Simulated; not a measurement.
# TiO2: interstitial O, part 2 of 3

What does interstitial O do to the electrons of TiO2 (C2/m host)? The defect is relaxed in a supercell and its densities are compared with the perfect crystal's.

DFT PBE, scalar-relativistic, plane waves, PAW.

## Step 4: The neutral defect

input.yaml

```yaml
crystal:
  lattice:
    - [0.0, -7.533873, 0.0]
    - [-4.225251, -1.883468, -6.328967]
    - [8.081903, -1.883468, -6.328967]
  atoms:
    - { symbol: Ti, position: [0.1790751168, 0.8334812023, 0.4490325045] }
    - { symbol: Ti, position: [0.6797403298, 0.8331464484, 0.4487278749] }
    - { symbol: Ti, position: [0.4292130605, 0.3343897751, 0.9487060318] }
    - { symbol: Ti, position: [0.9292855755, 0.3341198497, 0.9483337413] }
    - { symbol: Ti, position: [0.1761987482, 0.5456294674, 0.7486131025] }
    - { symbol: Ti, position: [0.4271381825, 0.0419785548, 0.2478529271] }
    - { symbol: Ti, position: [0.6762554134, 0.5461237793, 0.7484874152] }
    - { symbol: Ti, position: [0.9266452119, 0.0425197103, 0.247902057] }
    - { symbol: Ti, position: [0.0700257773, 0.6628818219, 0.0556889505] }
    - { symbol: Ti, position: [0.5701343005, 0.6626156586, 0.0552887287] }
    - { symbol: Ti, position: [0.3196121848, 0.1641069377, 0.5546797831] }
    - { symbol: Ti, position: [0.8207083752, 0.1636953982, 0.5546422094] }
    - { symbol: Ti, position: [0.0729233018, 0.9546483213, 0.7558963674] }
    - { symbol: Ti, position: [0.3233312503, 0.4520213394, 0.2556985808] }
    - { symbol: Ti, position: [0.5723066912, 0.9554113611, 0.7557303367] }
    - { symbol: Ti, position: [0.8232720858, 0.4517571021, 0.2555170636] }
    - { symbol: O, position: [0.0915036737, 0.7564587113, 0.8754087652] }
    - { symbol: O, position: [0.3485410604, 0.2541153865, 0.374219097] }
    - { symbol: O, position: [0.5924624309, 0.756902767, 0.8753092523] }
    - { symbol: O, position: [0.8367058284, 0.2536732385, 0.3742843724] }
    - { symbol: O, position: [0.1758323955, 0.007271917, 0.2882027084] }
    - { symbol: O, position: [0.6771948863, 0.0035806699, 0.2866362391] }
    - { symbol: O, position: [0.425633787, 0.5086808026, 0.7882833136] }
    - { symbol: O, position: [0.9255750833, 0.5076254389, 0.7891854873], spin: 0.2 }
    - { symbol: O, position: [0.0018717342, 0.8627627036, 0.1336793191] }
    - { symbol: O, position: [0.4997491357, 0.8622507894, 0.1338231949] }
    - { symbol: O, position: [0.2543018288, 0.3629001324, 0.6355102066], spin: 0.06 }
    - { symbol: O, position: [0.7454626623, 0.3618449557, 0.6364177561], spin: 0.07 }
    - { symbol: O, position: [0.1617359779, 0.7429238283, 0.6295271932] }
    - { symbol: O, position: [0.4070526124, 0.2401637203, 0.1284100353] }
    - { symbol: O, position: [0.6515769585, 0.7432015767, 0.6295172103] }
    - { symbol: O, position: [0.908202051, 0.2404990466, 0.1285595161] }
    - { symbol: O, position: [0.0865870109, 0.0881956733, 0.564901691] }
    - { symbol: O, position: [0.3363762477, 0.5889382142, 0.064808134] }
    - { symbol: O, position: [0.5861555617, 0.0896972716, 0.5651289883] }
    - { symbol: O, position: [0.8361611381, 0.5894064271, 0.065262844] }
    - { symbol: O, position: [0.2526677934, 0.6346640292, 0.368529165] }
    - { symbol: O, position: [0.745121203, 0.6338113636, 0.3689069167], spin: 0.05 }
    - { symbol: O, position: [0.4992356486, 0.1348720162, 0.8699755832] }
    - { symbol: O, position: [0.9977233016, 0.1343174767, 0.8701030757] }
    - { symbol: O, position: [0.1633584917, 0.407399187, 0.9390068223] }
    - { symbol: O, position: [0.4131234321, 0.9078224234, 0.4389800154] }
    - { symbol: O, position: [0.662790901, 0.4082724742, 0.9394440922] }
    - { symbol: O, position: [0.9129593284, 0.9078245252, 0.4391194602] }
    - { symbol: O, position: [0.0735416253, 0.4895754433, 0.2157413101] }
    - { symbol: O, position: [0.5736914295, 0.4890068248, 0.2156770214] }
    - { symbol: O, position: [0.3222606635, 0.9932160156, 0.7169328456] }
    - { symbol: O, position: [0.8233813702, 0.9902434268, 0.7158727828] }
    - { symbol: O, position: [0.9982453876, 0.4898917109, 0.5065477982], spin: 1.63 }
magnetization:
  spin_polarized: true
basis:
  ecutwfc: 420
  fft_grid_basis: typed
kpoints:
  mp_grid: { grid: [2, 2, 1] }
hamiltonian:
  xc: pbe
  pseudopotentials: { kind: paw }
scf:
  occupations: { method: gaussian, width: 0.05 }
output:
  forces: true
  stress: false
  eigenvalues: true
  bader: true
  write_density: true
  volumetric_format: npy
  populations: true
```

Run with:

```
$ dft run input.yaml --threads 4 --pin off --max-ram 10240MiB --backend cpu --events-out ev --progress --plain --runs-dir out
```

The log of the run, shortened:

```text
Warning: RAYON_NUM_THREADS=4 ignored (pool sized by the plan → 4); use --threads N
[...]
Pseudopotentials: kind: paw
Pseudopotential: Ti, paw, valence charge 12, recommended cutoff 420 eV (normal), Ti.paw
Pseudopotential: O, paw, valence charge 6, recommended cutoff 420 eV (normal), O.paw
Functional definition: PBE
[...]
Crystal: 49 atoms, lattice volume = 586.825 Å³
[...]
    38      O     -1.0266     0.0046     0.0002
    39      O     -1.0275     0.0046     0.0003
    40      O     -1.2055     0.0012     0.0005
    41      O     -1.2018     0.0012     0.0028
    42      O     -1.2061     0.0012     0.0005
    43      O     -1.2019     0.0012     0.0010
    44      O     -1.1350     0.0018     0.0039
    45      O     -1.1337     0.0018     0.0046
    46      O     -1.1355     0.0018     0.0015
    47      O     -1.1382     0.0018     0.0012
    48      O     -0.2171     0.0000     1.6954
  estimated error of the sums over rays = 5.2e-4 e
```

It took 3.2 min on 4 threads of Intel Xeon Platinum 8124M at 3.00GHz (Skylake/Cascade Lake), shared host; peak memory 3.1 GiB.

Spin density, up less down.

Spin density, up less down in a lattice plane of the grid's cell (edges 7.53 and 7.84 Å, at 0.565 of the third edge), which holds Ti and O.

Values in e/Å³, 12 rows by 12 columns:
```
 0.00  0.00  0.00  0.00  0.00  0.00  0.00  0.00  0.00  0.00  0.00  0.00
 0.00  0.00  0.00  0.00  0.00  0.00  0.00  0.00  0.00  0.00  0.00  0.00
 0.00  0.00  0.00  0.00  0.00  0.00  0.00  0.00  0.00  0.00  0.00  0.00
 0.00  0.00  0.00  0.00  0.00  0.00  0.00  0.00  0.00  0.00  0.00 -0.01
-0.02  0.00  0.00  0.00  0.00  0.00  0.00  0.00  0.00  0.00  0.00 -0.02
 0.40  0.09  0.00  0.00  0.00  0.00  0.00  0.00  0.00  0.00  0.01  0.19
 0.25  0.10  0.00  0.01  0.00  0.00  0.00  0.00  0.00  0.01  0.00  0.09
 0.01  0.01 -0.01  0.01  0.00  0.00  0.00  0.00  0.00  0.00  0.01  0.00
 0.00  0.00  0.00  0.00  0.00  0.00  0.00  0.00  0.00  0.00  0.00  0.00
 0.00  0.00  0.00  0.00  0.00  0.00  0.00  0.00  0.00  0.00  0.00  0.00
 0.00  0.00  0.00  0.00  0.00  0.00  0.00  0.01  0.00  0.00  0.00  0.00
 0.00  0.00  0.00  0.00  0.00  0.00  0.00  0.00  0.00  0.00  0.00  0.00
```
Columns run along the first of these edges and rows up along the second, over one cell in 12 and 12 even steps from the bottom left corner. Atoms in the plane (fractional): Ti at (0.32, 0.16), Ti at (0.82, 0.16), O at (0.09, 0.09), O at (0.59, 0.09).

*How large is the moment, and where does it sit?*

The supercell carries 2.0 μB.
The unpaired spin is localised: about 90 % lies on the atoms within 3.2 Å of the site, which are 20 % of all atoms; mostly on one O atom 0.9 Å from the site (85 %).

Density of the defect cell less that of the perfect one in a lattice plane of the grid's cell (edges 7.53 and 7.84 Å, at 0.565 of the third edge), which holds Ti and O.

Ten even steps from '0' (-0.29 e/Å³) to '9' (1.66 e/Å³):
```
111111111111111111111111
111111111111111111111111
111111111111111111111111
111011111111111100111111
111001111111111100011111
111101111111111110111111
111111111111111111111111
211111111111111111111122
432111111111111111111235
952111111111111111111249
752111111111111111011236
332110001111111110000122
111110001111111111000111
111111111111111111111111
111111121111111111111111
111111222111111111122211
110111211111111111111111
111111110011111111111111
112211111111111111111111
111111111111111111111111
```
Columns run along the first of these edges and rows up along the second, over one cell in 24 and 20 even steps from the bottom left corner. Atoms in the plane (fractional): Ti at (0.32, 0.16), Ti at (0.82, 0.16), O at (0.09, 0.09), O at (0.59, 0.09).

## Step 5: Energy-resolved densities of the defect cell

input.yaml: that of step 4 with these lines changed.

```diff
@@ -28,4 +28,4 @@
     - { symbol: O, position: [0.6771948863, 0.0035806699, 0.2866362391] }
-    - { symbol: O, position: [0.425633787, 0.5086808026, 0.7882833136] }
-    - { symbol: O, position: [0.9255750833, 0.5076254389, 0.7891854873], spin: 0.2 }
+    - { symbol: O, position: [0.425633787, 0.5086808026, 0.7882833136], spin: 0.01 }
+    - { symbol: O, position: [0.9255750833, 0.5076254389, 0.7891854873] }
     - { symbol: O, position: [0.0018717342, 0.8627627036, 0.1336793191] }
@@ -42,3 +42,3 @@
     - { symbol: O, position: [0.8361611381, 0.5894064271, 0.065262844] }
-    - { symbol: O, position: [0.2526677934, 0.6346640292, 0.368529165] }
+    - { symbol: O, position: [0.2526677934, 0.6346640292, 0.368529165], spin: 0.05 }
     - { symbol: O, position: [0.745121203, 0.6338113636, 0.3689069167], spin: 0.05 }
@@ -67,2 +67,3 @@
   occupations: { method: gaussian, width: 0.05 }
+  n_extra_bands: 18
 output:
@@ -71,5 +72,21 @@
   eigenvalues: true
-  bader: true
-  write_density: true
+  bader: false
+  write_density: false
   volumetric_format: npy
   populations: true
+  band_densities:
+    - { e_range: [-1.19, -0.58] }
+    - { e_range: [0.58, 1.19] }
+    - { e_range: [-0.67, -0.56] }
+    - { e_range: [0.56, 0.77] }
+  dos:
+    e_range: [-30, 8]
+    de: 0.02
+    method: { smearing: { sigma: 0.03, scheme: gaussian } }
+    projected: { site_lists: { O: [O], Ti: [Ti] } }
+checkpoint:
+  read: start.run
+  write: ck
+  compress: false
+  write_wavefunctions: false
+  write_every: 100000
```

Run with:

```
$ dft run input.yaml --threads 4 --pin off --max-ram 10240MiB --backend cpu --events-out ev --progress --plain --runs-dir out
```

The log of the run, shortened:

```text
Warning: the band count 213 (scf.n_extra_bands) hosts the net moment |M| = 1.8700 μB (N_el = 390) but caps the reachable moment at 2·n_bands − N_el = 36.0000 μB, below the 245 bands that the automatic rule leaves for it — a moment growing past the seed, or the majority channel's smearing [...]
Warning: checkpoint.read: spin seed differs: saved 41136f31d01d…, current 6f662a37c395…; the loaded state replaces the seed-built initial guess (but the starting_ns of a DFT+U solve that opens without the state's occupation matrices), so the run may converge into the producing seed's [...]
Warning: RAYON_NUM_THREADS=4 ignored (pool sized by the plan → 4); use --threads N
[...]
    39      O      6.5411     0.0005
    40      O      6.7070     0.0005
    41      O      6.7031     0.0023
    42      O      6.7076     0.0004
    43      O      6.7029     0.0021
    44      O      6.6506     0.0040
    45      O      6.6482     0.0042
    46      O      6.6505     0.0013
    47      O      6.6539     0.0010
    48      O      6.1594     1.7404
  spilling = 0.003276 (of n_electrons = 390.000000)
--- Band densities, each state counted as filled ---
  window                                       electrons  max residual (eV)  cut levels
  e_range: [-1.19, -0.58]            0.000000 + 1.000000             1.5e-6           0
  e_range: [0.58, 1.19]              0.000000 + 2.000000             2.1e-6           0
  e_range: [-0.67, -0.56]            0.000000 + 1.000000             1.5e-6           0
  e_range: [0.56, 0.77]              0.000000 + 2.000000             2.1e-6           0
```

It took 55 s on 4 threads of Intel Xeon Platinum 8124M at 3.00GHz (Skylake/Cascade Lake), shared host; peak memory 3.4 GiB.

A state near the Fermi level.

The state is localised: about 90 % lies on the atoms within 3.2 Å of the site, which are 20 % of all atoms; mostly on one O atom 0.9 Å from the site (80 %).
Its character is O 2p (95 %).
The window holds 2 spin-orbitals, empty, all of one spin.
The perfect supercell's gap is 2.8 eV at this level.

(Continued in part 3 of 3.)
